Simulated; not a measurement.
# Zn²⁺ in [Ar] 3d10: an all-electron calculation

Wanted: eigenvalues, radial structure and energy terms of the zinc ion Zn2+.

Method: Dirac Kohn-Sham, AM05, spin-unpolarised, spherical densities, point nucleus. Code: a radial shooting solver on a logarithmic mesh, Libxc functionals.

## 1. Starting point

* element: zinc (Z = 30)
* charge: +2
* electrons: 28
* configuration: [Ar] 3d10

The outer shells:

Zn²⁺
```
[Ar] core
3d [↑↓][↑↓][↑↓][↑↓][↑↓]
```

## 2. The calculation

The run's settings:

```text
Z 30
configuration [Ar] 3d10 4s0 4p0 4d0 4f0
relativity Dirac
functional am05,am05
spin unpolarised
j_filling energy
nucleus point
c 137.035999084
```

What does the calculation give?

**Answer**, as computed:

```
                        quantity                    value
                    total energy      -1792.50947 hartree
exchange-correlation share of it                   3.83 %
                            −T/E                   1.0183
          highest occupied level        3d5/2, -30.700 eV
    most extended occupied level  3d5/2, <r> = 0.881 bohr
 radius at density 0.001 e/bohr³                2.88 bohr
    maxima of the radial density                        3
         ionisation energy, NIST         39.723 (exp.) eV
```

**Reading.** The radial density shows 3 maxima for 3 occupied principal shells. Relativity lifts −T/E to 1.018. The top level binds by 30.700 eV, 77 % of the NIST ionisation energy of 39.723 eV; the potential of a semilocal functional falls off too fast, so its top eigenvalue is too shallow. 

**Sources of the measured values.**

NIST reports: ionisation energy of Zn²⁺ 39.7233 eV.

The run behind this took 0.09 s on one thread (processor not recorded).
